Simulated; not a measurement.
# PtSe2 (P-3m1): one cell, many starting occupations, part 2 of 4

DFT+U has many self-consistent solutions. How far apart do the states of PtSe2 (P-3m1) lie when only the starting occupations change? Cell and atoms stay fixed.

DFT PBE+U (U = 5 eV, J = 0.9 eV on Pt d), plane waves, PAW, no spin–orbit coupling unless a run says so. The steps go on from the part before.

## (3) Natural orbitals of the symmetric run, filled by rank

The COD entry's cell or inner coordinates are ideal or old and differ from later refinements, so a difference from it is no clean test against experiment.

Input file input.yaml:

```yaml
crystal:
  lattice:
    - [3.72400029, 0.0, 0.0]
    - [-1.86200015, 3.22507886, 0.0]
    - [0.0, 0.0, 5.06199958]
  atoms:
    - { symbol: Pt, position: [0.0, 0.0, 0.0], spin: 4.0 }
    - { symbol: Se, position: [0.3333333333, 0.6666666667, 0.25] }
    - { symbol: Se, position: [0.6666666667, 0.3333333333, 0.75] }
basis:
  ecutwfc: 420
  ecutrho_ratio: 4
kpoints:
  mp_grid: { grid: [6, 6, 4] }
hamiltonian:
  xc: pbe
  hubbard:
    sites:
      - { site: 0, l: d, u: 5.0, j: 0.9, starting_ns: [{ spin: up, occupation_matrix: s0up }, { spin: down, occupation_matrix: s0down }] }
    occupation_matrices:
      s0up:
        matrix:
          - [0.97, 0.0, 0.0, 0.0, 0.0]
          - [0.0, 0.97, 0.0, 0.0, 0.0]
          - [0.0, 0.0, 0.97, 0.0, 0.0]
          - [0.0, 0.0, 0.0, 0.97, 0.0]
          - [0.0, 0.0, 0.0, 0.0, 0.97]
      s0down:
        matrix:
          - [0.02, 0.0, 0.0, 0.0, 0.0]
          - [0.0, 0.37703, 0.0, 0.0, -0.46012]
          - [0.0, 0.0, 0.02, 0.0, 0.0]
          - [0.0, 0.0, 0.0, 0.02, 0.0]
          - [0.0, -0.46012, 0.0, 0.0, 0.61297]
    ns_hold: { iters: 10 }
scf:
  occupations: { method: gaussian, width: 0.05 }
  lower_state_search: "off"
  max_iter: 150
output:
  forces: true
  stress: true
  eigenvalues: true
  populations: true
  hubbard: { sites: [{ site: 0, l: d }] }
  write_density: true
  write_potential: true
  elf: true
  volumetric_format: npy
magnetization:
  spin_polarized: true
```

The typed matrices put 0.97 on the chosen orbitals and 0.02 on the others, and are held for 10 cycles.

Run with:

```console
$ dft run input.yaml --threads 2 --pin off --max-ram 3072MiB --backend cpu --events-out ev --progress --plain --runs-dir out
```

The program printed:

```text
Warning: crystal.symmetry: narrowed to the stabiliser of the occupation matrices — unitary ops 12 → 4; lowered by the specified shell (site 0, l: d); largest admitted image defect 1.8e-9, smallest excluded 4.4e-1 — at a splitting's scale: the group the occupation matrices' own texture admits
Warning: RAYON_NUM_THREADS=2 ignored (pool sized by the plan → 2); use --threads N
Pt: projections on atomic orbitals take those of the free atom [Kr 4d10 4f14] 5s2 5p6 5d9 6s1, of charge +0.00 (hamiltonian.pseudopotentials.projection_atoms); the dataset's partial waves leave at most 9.1e-5 of an orbital's norm unspanned inside its sphere
Se: projections on atomic orbitals take those of the free atom [Ar] 3d10 4s2 4p4, of charge +0.00 (hamiltonian.pseudopotentials.projection_atoms); the dataset's partial waves leave at most 2.3e-6 of an orbital's norm unspanned inside its sphere
Engine: dft, aarch64-unknown-linux-gnu
Pseudopotentials: kind: paw
Pseudopotential: Pt, paw, valence charge 18, recommended cutoff 420 eV (normal), Pt.paw
Pseudopotential: Se, paw, valence charge 16, recommended cutoff 420 eV (normal), Se.paw
Functional definition: PBE
  parameter kappa = 0.804
  parameter beta = 0.06672455060314922
  exchange = pbe_x(kappa = kappa, mu = beta*pi^2/3)
  correlation = pbe_c(beta = beta)
Crystal: 3 atoms, lattice volume = 60.796 Å³
Basis set: ecut = 420 eV, 1205 PW (Γ), exchange–correlation on 50×50×72 points (8 copies of the dense FFT grid, shifted against one another)
Bands: 33, of which v1, the nominal top of the filled ones, is band 25 counted from 1 (24 counted from 0)
Symmetry: 4 space group operations
k-points: 47 of 144
Non-local potential: Pt, projectors of the file, l = 0: 3, l = 1: 2, l = 2: 2, l = 3: 1
Non-local potential: Se, projectors of the file, l = 0: 2, l = 1: 2, l = 2: 3, l = 3: 1
PAW form: soft (Blöchl's): semilocal exchange-correlation on the pseudo side does not see the compensation charge
PAW one-centre angular grid: Pt, 590 points (default); XC on 64 Gauss nodes
PAW one-centre angular grid: Se, 590 points (default); XC on 64 Gauss nodes
Initial density: superposition of atomic densities (chi_scale 0.1, normalization cell)
Starting moments: Σ|m| = 4 μB on 1 of 3 sites
Initial wavefunctions: pseudopotential atomic-orbital guess
Functional: x = pbe(κ = 0.804, μ = 0.2195149727645171), c = pbe(β = 0.06672455060314922)
SCF iter   1: F=—  HF=-23455.218315 eV  |F-HF|=—  |Δ(HF+E_count)|=         —  Δρ=1.13e-1 (↑1.13e-1 ↓5.89e-2)  dr2=9.55e0  dr2_m=3.17e0  M=1.893 μB ∫|m|=2.139 μB  β_m=0.30  ethr=3.10e-3  ⟨swp⟩=6.2  Hψ=12235  notcnv=0
preconditioner: auto → Kerker (q_TF=auto, 2.641 Å⁻¹)  [metal: Δε(μ)=0.023 eV  Ē_g=12.331 eV  σ=0.050 eV  W_gap=0.25  n_scr=22 (ndim 8)  ℏωp=22.3 eV  f_vac=0.017  D(μ)=2.33/eV (n_scr^D=22)]
spin=Collinear: Kerker preconditioning applied to the charge; magnetization (m = ρ↑ − ρ↓) channel mixes plain (no charge-response kernel on spin).
SCF iter   2: F=—  HF=-23454.386852 eV  |F-HF|=—  |Δ(HF+E_count)|=   8.31e-1  Δρ=8.05e-2 (↑8.05e-2 ↓6.14e-2)  dr2=1.22e0  dr2_m=2.57e0  M=0.977 μB ∫|m|=1.637 μB  β_m=0.30  ethr=3.10e-3  ⟨swp⟩=2.2  Hψ=4934  notcnv=0  defer=241
SCF iter   3: F=—  HF=-23454.577680 eV  |F-HF|=—  |Δ(HF+E_count)|=   1.91e-1  Δρ=6.00e-2 (↑5.54e-2 ↓6.00e-2)  dr2=9.05e-2  dr2_m=1.78e0  M=0.542 μB ∫|m|=1.371 μB  β_m=0.30  ethr=2.44e-3  ⟨swp⟩=2.0  Hψ=3922  notcnv=0  defer=233
SCF iter   4: F=—  HF=-23454.830168 eV  |F-HF|=—  |Δ(HF+E_count)|=   2.52e-1  Δρ=4.29e-2 (↑4.04e-2 ↓4.29e-2)  dr2=1.82e-2  dr2_m=9.61e-1  M=0.464 μB ∫|m|=1.311 μB  β_m=0.30  ethr=1.81e-4  ⟨swp⟩=3.0  Hψ=6131  notcnv=0  defer=259
SCF iter   5: F=—  HF=-23454.959801 eV  |F-HF|=—  |Δ(HF+E_count)|=   1.30e-1  Δρ=3.04e-2 (↑3.02e-2 ↓3.04e-2)  dr2=5.72e-3  dr2_m=5.12e-1  M=0.417 μB ∫|m|=1.277 μB  β_m=0.30  ethr=3.64e-5  ⟨swp⟩=1.5  Hψ=4172  notcnv=0  defer=259
SCF iter   6: F=—  HF=-23455.030655 eV  |F-HF|=—  |Δ(HF+E_count)|=   7.09e-2  Δρ=2.29e-2 (↑2.29e-2 ↓2.10e-2)  dr2=3.15e-3  dr2_m=2.68e-1  M=0.386 μB ∫|m|=1.267 μB  β_m=0.30  ethr=1.14e-5  ⟨swp⟩=2.0  Hψ=5446  notcnv=0  defer=261
SCF iter   7: F=—  HF=-23455.066399 eV  |F-HF|=—  |Δ(HF+E_count)|=   3.57e-2  Δρ=1.66e-2 (↑1.61e-2 ↓1.66e-2)  dr2=6.18e-4  dr2_m=1.49e-1  M=0.349 μB ∫|m|=1.238 μB  β_m=0.30  ethr=6.31e-6  ⟨swp⟩=2.0  Hψ=4744  notcnv=0  defer=260
Mixer restart at iter 7: flushing history
spin-set hold released at iteration 7 (site moments contracting): the magnetisation degrees of freedom join the quasi-Newton model from the next iteration; the mixer history was flushed
SCF iter   8: F=—  HF=-23455.087018 eV  |F-HF|=—  |Δ(HF+E_count)|=   2.06e-2  Δρ=1.24e-2 (↑1.18e-2 ↓1.24e-2)  dr2=9.42e-4  dr2_m=8.17e-2  M=0.320 μB ∫|m|=1.224 μB  β_m=0.65  ethr=1.24e-6  ⟨swp⟩=2.0  Hψ=4904  notcnv=0  defer=260
SCF iter   9: F=—  HF=-23455.112825 eV  |F-HF|=—  |Δ(HF+E_count)|=   2.58e-2  Δρ=5.90e-4 (↑5.90e-4 ↓5.48e-4)  dr2=3.06e-4  dr2_m=9.40e-5  M=0.234 μB ∫|m|=1.195 μB  β_m=0.69  ethr=1.24e-6  ⟨swp⟩=2.6  Hψ=5736  notcnv=0  defer=260
[... 9 lines left out ...]
SCF iter  18: F=—  HF=-23460.377719 eV  |F-HF|=—  |Δ(HF+E_count)|=   6.10e-4  Δρ=3.32e-4 (↑1.68e-4 ↓3.32e-4)  dr2=4.18e-5  dr2_m=3.00e-5  M=0.014 μB ∫|m|=0.020 μB  β_m=0.97  ethr=4.63e-8  ⟨swp⟩=3.2  Hψ=5859  notcnv=0  defer=272
SCF iter  19: F=—  HF=-23460.377816 eV  |F-HF|=—  |Δ(HF+E_count)|=   9.79e-5  Δρ=1.10e-4 (↑1.10e-4 ↓7.64e-5)  dr2=6.10e-6  dr2_m=4.19e-6  M=0.007 μB ∫|m|=0.008 μB  β_m=0.99  ethr=4.63e-8  ⟨swp⟩=2.0  Hψ=5186  notcnv=0  defer=272
SCF iter  20: F=—  HF=-23460.377832 eV  |F-HF|=—  |Δ(HF+E_count)|=   1.60e-5  Δρ=3.45e-5 (↑3.45e-5 ↓3.44e-5)  dr2=4.96e-7  dr2_m=5.74e-7  M=0.002 μB ∫|m|=0.002 μB  β_m=0.99  ethr=1.22e-8  ⟨swp⟩=2.0  Hψ=5186  notcnv=0  defer=272
iter 21 did not close the SCF: its close was put off for a magnetic moment that had not settled (scf_convergence_deferred on its scf_iter line)
SCF iter  21: F=-23460.377834 eV  HF=-23460.377834 eV  |F-HF|=4.89e-8  |Δ(HF+E_count)|=   1.43e-6  Δρ=8.48e-6 (↑8.48e-6 ↓6.38e-6)  dr2=4.60e-8  dr2_m=2.30e-8  M=0.000 μB ∫|m|=0.000 μB  β_m=1.00  ethr=2.00e-10  ⟨swp⟩=10.9  Hψ=21389  notcnv=0
iter 22 did not close the SCF: its close was put off for a magnetic moment that had not settled (scf_convergence_deferred on its scf_iter line)
SCF iter  22: F=-23460.377834 eV  HF=-23460.377834 eV  |F-HF|=5.22e-9  |Δ(HF+E_count)|=   8.53e-8  Δρ=3.82e-6 (↑3.82e-6 ↓2.11e-6)  dr2=1.83e-8  dr2_m=3.21e-9  M=0.000 μB ∫|m|=0.000 μB  β_m=1.00  ethr=9.20e-11  ⟨swp⟩=5.1  Hψ=16595  notcnv=0
iter 23 did not close the SCF: its close was put off for a magnetic moment that had not settled (scf_convergence_deferred on its scf_iter line)
SCF iter  23: F=-23460.377834 eV  HF=-23460.377834 eV  |F-HF|=1.60e-10  |Δ(HF+E_count)|=   1.26e-8  Δρ=5.94e-7 (↑4.22e-7 ↓5.94e-7)  dr2=5.17e-10  dr2_m=5.11e-11  M=0.000 μB ∫|m|=0.000 μB  β_m=1.00  ethr=3.65e-11  ⟨swp⟩=5.3  Hψ=15861  notcnv=0
SCF iter  24: F=-23460.377834 eV  HF=-23460.377834 eV  |F-HF|=3.64e-12  |Δ(HF+E_count)|=  3.27e-10  Δρ=2.04e-7 (↑2.04e-7 ↓1.66e-7)  dr2=7.70e-11  dr2_m=1.11e-11  M=-0.000 μB ∫|m|=0.000 μB  ethr=1.03e-12  ⟨swp⟩=4.1  Hψ=14011  notcnv=0
WARN: the starting moments were not kept: the SCF closed with an absolute magnetisation of 1.1e-5 μB, where they sum to 4 μB in size (1 site). That is at most 0.1 of that sum. Measured as dr2_m measures the in/out step, that magnetisation stands 2.0e-11 eV from none, at or under the dr2_threshold of 1.0e-7 eV: it is no larger than a step whose dr2_m would equal this threshold. The system may hold no moment; this SCF shows only that its start led to no more than that. To try another start: raise the starting moments (crystal.atoms[].spin, magnetization.per_species, magnetization.initial_magnetization, or on a non-collinear deck that types none of these the spinor_matrix: blocks that start its atoms; where the total moment is fixed, keep their sum and leave initial_magnetization as it is; typed ones take the place of any that the run laid by itself, positive ones on a crystal's lanthanoids without a Hubbard term where scf.initial_density.shell_occupations: [] is typed) or, if the notice of its spin-set hold's release reads "site moments contracting" or "site moments show no strong build", lengthen the hold (scf.mixing.spin_hold: { on: { confirm: 4 } }). Each may lead to a state that holds a moment. A second SCF, from the converged charge density, with the starting moments and any scf.initial_density.shell_occupations laid on it anew, would have followed, and was not run: the deck does not ask for one (magnetization.retry_lost_moments is false, the default). To let it run, set magnetization.retry_lost_moments: true and run the deck again, where that key's refused combinations let it; where memory then withholds it, that run's warning says so.
SCF 1 converged in 24 iterations: F = -23460.377834 eV  dr2 = 7.70e-11
SCF converged after 24 iterations
Magnetization: -0.0000 μB (25.0000 up, 25.0000 down)
Absolute magnetization: 0.0000 μB (∫|ρ↑−ρ↓|, with the PAW one-centre terms)
Spin contamination: 0.0000 ħ² per cell (⟨S²⟩ above its minimum at these occupations)
Per-site moments (μB) at R_I (Å): [(3.29997876665084e-6, 1.029120625290356), (-2.20711416373122e-6, 1.029120625290356), (-2.207114163430961e-6, 1.029120625290356)]
Free energy (F): -23460.377834 eV
Harris-Foulkes:  -23460.377834 eV  (|F-HF|=3.64e-12)
Internal energy: -23460.375365 eV  (E = F + TS)
E sigma→0 (E₀):  -23460.376600 eV
Entropy (-TS):   -0.002469 eV (-0.823 meV/atom)
Fermi energy:    13.118138 eV
--- Per-component energies (eV) ---
  E_band       = -968.222543
  E_kinetic    = 878.097619
  E_local      = -6798.675602  (includes V_loc(G=0)·N_el)
  E_nonlocal   = -989.279908
  E_hartree    = 3155.779995
  E_xc         = -471.434604
  E_vxc        = -500.932739  (∫ρ·V_xc dr)
  E_hubbard    = 1.800670  (on-site DFT+U / exact-exchange correction)
  E_vhub       = -14.529655  (the Hubbard potential's part of the band-sum identity)
  E_paw        = -13278.727220  (= ΣΔE_a)
  E_vpaw       = 145.538344  (= ΣTr[D̂ρ^β])
  E_aug_tail   = -0.000984  (compensation charges beyond the density's cutoff)
  E_ewald      = -5957.935330
  E_smearing   = -0.002469  (= −TS)
  E_closure    = 0.000000  (closes the sum)
  Σ components = -23460.377834   (vs F -23460.377834, Δ=0.00e0)
--- DFT+U+J on-site energies (Liechtenstein; fll double counting; per corrected site; eV) ---
  site 0 (l=d): U=5.0000  J=0.9000  Tr N=8.8444  E_int=161.627362  E_dc=159.826692  E_U=1.800670
--- Specified on-site occupations, and those of the state reported ---
  electrons in the specified blocks: 5.9000 specified, 8.8444 found
  site 0 (l=d) ↓: largest change of an orbital's occupation 0.9631; electrons 1.0500 specified, 4.4222 found; spectral distance 1.6973
  site 0 (l=d) ↑: largest change of an orbital's occupation 0.2325; electrons 4.8500 specified, 4.4222 found; spectral distance 0.3295
--- Forces (eV/Å), atoms counted from 1 ---
  atom   1  Pt     0.00000000     0.00000000     0.00000000
  atom   2  Se     0.00000000    -0.00000001     0.69974112
  atom   3  Se     0.00000000     0.00000001    -0.69974112
  max |Σ_I F_I| component: 1.11e-16 eV/Å
--- Stress (GPa, compression-positive) ---
        8.326294      -0.000000      -0.000000
       -0.000000       8.326295       0.000000
        0.000000       0.000000       6.200673
  P = ⅓ Tr σ = 7.6178 GPa (76.178 kbar)
--- Band table (eV; the first three rows and the last of 94) ---
  k-point 0 ↑: bands = ["-85.6018", "-39.8998", "-39.8998", "-39.8019", "-35.3907", "-35.3907", "-35.3876", "-35.3876", "-35.3801", "-35.3801", "-35.3748", "-35.3748", "-35.3725", "-35.3719", "-2.4590", "0.3406", "5.4506", "6.1849", "6.1849", "7.9257", "7.9257", "9.8601", "12.1947", "12.1947", "13.6292", "14.5652", "14.5652", "16.9192", "17.5325", "20.6508", "20.6508", "25.1919", "25.6873"]
  k-point 1 ↑: bands = ["-85.6019", "-39.8998", "-39.8998", "-39.8019", "-35.3906", "-35.3906", "-35.3877", "-35.3877", "-35.3796", "-35.3796", "-35.3753", "-35.3753", "-35.3726", "-35.3719", "-2.2376", "-0.1703", "6.0885", "6.2104", "6.2104", "7.9031", "7.9031", "9.9666", "11.9517", "11.9517", "12.4345", "15.0026", "15.0026", "17.4059", "18.6859", "20.4467", "20.4467", "23.6476", "23.8959"]
  k-point 2 ↑: bands = ["-85.6019", "-39.8997", "-39.8997", "-39.8019", "-35.3904", "-35.3904", "-35.3877", "-35.3877", "-35.3789", "-35.3789", "-35.3761", "-35.3761", "-35.3726", "-35.3718", "-1.8848", "-0.7663", "6.2364", "6.2364", "6.7668", "7.8810", "7.8810", "10.2800", "11.1886", "11.7499", "11.7499", "15.4428", "15.4428", "18.1501", "19.6530", "20.1464", "20.1464", "22.3239", "22.8773"]
  k-point 46 ↓: bands = ["-85.6017", "-39.9088", "-39.9040", "-39.8014", "-35.3902", "-35.3895", "-35.3886", "-35.3881", "-35.3793", "-35.3773", "-35.3769", "-35.3761", "-35.3719", "-35.3718", "-0.7084", "-0.5772", "5.7888", "6.6128", "7.3033", "7.5126", "8.3849", "8.5174", "9.1521", "10.4216", "11.0619", "13.8507", "14.9689", "18.3849", "19.7975", "21.0575", "21.8138", "22.9748", "23.1766"]
Occupation matrices written to <dir>
--- Löwdin populations: 3 sites ---
  site symbol       q [e]    m [muB]
     0     Pt     17.5781     0.0000
     1     Se     16.1135    -0.0000
     2     Se     16.1135    -0.0000
  spilling = 0.003896 (of n_electrons = 50.000000)
--- Occupation matrices: 1 shell (run DFT+U table (all-electron-ortho-atomic); ε = 1.82e-4) ---
  Pt0 d_5D: site group D3d (-3m)
  Pt0 d_5D up     Tr n = 4.4222  λ = 0.737 0.737 0.981 0.983 0.983  [2× yz 0.31 Eg(1.00) | z2 1.00 A1g(1.00) | 2× x2-y2 0.31 Eg(1.00)]
  Pt0 d_5D dn     Tr n = 4.4222  λ = 0.737 0.737 0.981 0.983 0.983  [2× xz 0.31 Eg(1.00) | z2 1.00 A1g(1.00) | 2× xy 0.31 Eg(1.00)]
  specified occupation → Pt0 d_5D up: matrix, ‖Δ‖_F = 0.3295, Tr Δ = +0.4278, displaced = 0.2511, d_λ = 0.3295; orbital distance = 0.0000
  specified occupation → Pt0 d_5D dn: matrix, ‖Δ‖_F = 1.6973, Tr Δ = -3.3722, displaced = 1.6861, d_λ = 1.6973; orbital distance = 0.7071
  Tr n, λ and their labels are of the run-group-symmetrised matrices; stabiliser: 24 of 24 elements of G0×{1,Θ} (closed), max defect 4.0e-6 at τ = 3.9e-5
```

Run time: 14 s. Hardware: 2 threads of Arm Neoverse V2, shared host; peak memory 0.48 GiB.

Result: no gap, pressure 7.6 GPa, no moment over 0.05 μB in any sphere, largest force component 0.70 eV/Å, 4 symmetry operations imposed. The program reports that the typed filling wasn't kept.

How the shells are filled (orbitals counted by the eigenvalues of the occupation matrices):

| shell | channel | electrons | over 0.8 | 0.2 to 0.8 | under 0.2 |
| --- | --- | --- | --- | --- | --- |
| Pt 5d (atom 1) | up | 4.42 | 3 | 2 | 0 |
| Pt 5d (atom 1) | down | 4.42 | 3 | 2 | 0 |

Density in a lattice plane of the grid's cell (edges 3.72 and 5.06 Å, at 0.000 of the third edge), which holds Pt.

Values in e/Å³, 12 rows by 8 columns:
```
 8.57  4.61  0.84  0.28  0.22  0.28  0.84  4.61
 2.04  1.06  0.42  0.32  0.32  0.32  0.42  1.06
 0.31  0.26  0.24  0.31  0.37  0.31  0.24  0.25
 0.08  0.09  0.13  0.22  0.28  0.22  0.13  0.09
 0.03  0.04  0.07  0.13  0.16  0.13  0.07  0.04
 0.02  0.03  0.05  0.09  0.11  0.09  0.05  0.03
 0.03  0.04  0.07  0.13  0.16  0.13  0.07  0.04
 0.08  0.09  0.13  0.22  0.28  0.22  0.13  0.09
 0.31  0.25  0.24  0.31  0.37  0.31  0.24  0.26
 2.04  1.06  0.42  0.32  0.32  0.32  0.42  1.06
 8.57  4.61  0.84  0.28  0.22  0.28  0.84  4.61
11.97  7.64  1.28  0.26  0.18  0.26  1.28  7.64
```
Columns run along the first of these edges and rows up along the second, over one cell in 8 and 12 even steps from the bottom left corner. Atoms in the plane (fractional): Pt at (0.00, 0.00).

ELF in the same plane.

Ten even steps from '0' (0.01) to '9' (0.68):
```
999864333233346899
998644444444444689
876444567776544467
654445788888754445
443346788988764334
222235789998753222
111124678887642111
000012456665421000
000001123332110000
000000111111100000
000001123332110000
000012456665421000
111124678887642111
222235789998753222
443346788988764334
654445788888754445
876444567776544467
998644444444444689
999864333233346899
999964322222346999
```
Columns run along the first of these edges and rows up along the second, over one cell in 18 and 20 even steps from the bottom left corner. Atoms in the plane (fractional): Pt at (0.00, 0.00).

Both are smooth fields of the valence electrons: close to the nuclei they are not physical.

Outside the cores ELF peaks at 0.88 beside Se, off the lines to its neighbours, 0.9 Å from Se; 0.80 on the Se–Pt line, 0.8 Å from Se.

ELF in the plane through atom 1 (Pt) and two of its nearest Se neighbours, 7.2 Å on a side, that atom in the middle and its first bond to the right.

Ten even steps from ' ' (0.04) to '@' (0.85):
```
**##%%%%%%%%++..  ..++########++::..::::------==--
##%%@@@@@@@@**....==%%@@@@@@@@%%**--::==++======--
##%%@@@@@@@@++....**@@@@**==**%%%%++::++######**==
++##%%@@@@##--  ::**@@%%--..--##%%++::++######**--
..::--==--::    ..++%%%%##****####==--++**####**--
      ....        ::++%%%%%%%%**==::::::----------
..==**##**++--....::----==++==--....--++**++==--::
++%%@@@@@@%%##++--::--==------::::==**%%%%@@%%##==
##@@@@**++##%%##==--**######**--==##%%**==**%%%%**
##@@##::..==%%%%==--**######**--==%%%%==..::##@@##
**%%%%**==**%%##==--**######**--==##%%##++**@@@@##
==##%%@@%%%%**==::::------==--::--++##%%@@@@@@%%++
::--==++**++--....--==++==----::....--++**##**==..
----------::::::==**%%%%%%%%++::        ....      
--**####**++--==####****##%%%%++..    ::--==--::..
--**######++::++%%##--..--%%@@**::  --##@@@@%%##++
==**######++::++%%%%**==**@@@@**....++@@@@@@@@%%##
--======++==::--**%%@@@@@@@@%%==....**@@@@@@@@%%##
--==------::::..::++########++..  ..++%%%%%%%%##**
```
Atoms in the plane (Å from the middle): Se (-2.5, 0.0), Pt (-2.8, -2.5), Se (-0.3, -2.5), Se (0.3, 2.5), Pt (0.0, 0.0), Se (2.5, 0.0), Pt (2.8, 2.5).

(Continued in part 3 of 4.)
